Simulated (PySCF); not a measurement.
# (CH3CH2)3CF: NMR shifts

What NMR shifts should (CH3CH2)3CF (`CCC(F)(CC)CC`) show?

Computed with PySCF 2.14.0, with density-fitted response routines of our own, on a single molecule in the gas phase. Atoms count from 0, in the outputs and in this text.

## 1. The molecule as given

23 atoms, charge 0, multiplicity 1; geometry from: GFN2-xTB.

Bonds of the start (Å): C0–C1 1.53, C1–C2 1.54, C2–F3 1.40, C2–C4 1.54, C4–C5 1.53, C2–C6 1.53, C6–C7 1.52, C0–H8 1.09, C0–H9 1.09, C0–H10 1.09, C1–H11 1.09, C1–H12 1.09, C4–H13 1.09, C4–H14 1.09, C5–H15 1.09, C5–H16 1.09, C5–H17 1.09, C6–H18 1.09, C6–H19 1.09, C7–H20 1.09, C7–H21 1.09, C7–H22 1.09.

## 2. Nuclear shieldings: PBE0/pcSseg-1

Job settings and geometry (Å):

```
{"job": {"kind": "nmr", "xc": "PBE0", "basis": "pcSseg-1"}, "charge": 0, "multiplicity": 1}
C      2.516279     0.295495     0.725871
C      1.554369    -0.314274    -0.288371
C      0.116215    -0.468205     0.227964
F      0.173858    -1.354484     1.314346
C     -0.747655    -1.148094    -0.844823
C     -2.188578    -1.403269    -0.414222
C     -0.485232     0.826779     0.783507
C     -0.648849     1.938289    -0.244385
H      2.448064    -0.237071     1.671217
H      2.299745     1.346534     0.897972
H      3.537141     0.216119     0.359823
H      1.537500     0.284245    -1.199699
H      1.910997    -1.312794    -0.551625
H     -0.726560    -0.540165    -1.750098
H     -0.277539    -2.107104    -1.075670
H     -2.748380    -0.475662    -0.327526
H     -2.686264    -2.031927    -1.149001
H     -2.206950    -1.916126     0.544340
H      0.153559     1.170623     1.598542
H     -1.454698     0.584757     1.221619
H     -1.085932     2.812845     0.232131
H      0.309499     2.228174    -0.667168
H     -1.305343     1.632301    -1.054666
```

Method: GIAO PBE0/pcSseg-1 NMR shielding, non-relativistic, gas phase.

What will the session give for the following? 13C shifts against TMS (PBE0/pcSseg-1, means over atoms taken as alike); 1H shifts against TMS (PBE0/pcSseg-1, means over atoms taken as alike); 19F shifts against CFCl3 (PBE0/pcSseg-1). Wanted: 13C shifts against TMS; 1H shifts against TMS; 19F shifts against CFCl3.

**Answer**, as computed:

| quantity | value |
| --- | --- |
| 13C shifts against TMS (PBE0/pcSseg-1, means over atoms taken as alike) | 100.2, 32.0, 9.6 ppm |
| 1H shifts against TMS (PBE0/pcSseg-1, means over atoms taken as alike) | 1.61, 0.96 ppm |
| 19F shifts against CFCl3 (PBE0/pcSseg-1) | -192.5 ppm |
| measured, and computed on the same scale | F3 δ -156.2, -192.5 ppm |

C2 (fully substituted sp3 carbon bonded to F) lies farthest downfield among carbon, at 100.2 ppm; deshielded by the electronegative neighbour. At PBE0/pcSseg-1: Shielding is most anisotropic at F3 (span 137 ppm, paramagnetic term -116 ppm). The one measured 19F shift is missed by -36.3 ppm (computed less measured, unscaled). Vibration, temperature and solvent are missing from the calculation, and it holds one conformer, so part of the miss against the measured shifts is not the functional's.

**Sources of the measured values.**

From G. Saielli, R. Bini, A. Bagno, Computational 19F NMR. 2. Organic compounds, RSC Adv. 2014, ESI (exp. from Berger-Braun-Kalinowski 1994 and Everett 1995): 19F shift of F3 against CFCl3 (phase not stated) -156.2 ppm.

The PBE0/pcSseg-1 NMR shielding run behind this (23 atoms in its input) took 36 s of wall time on one thread (processor not recorded).
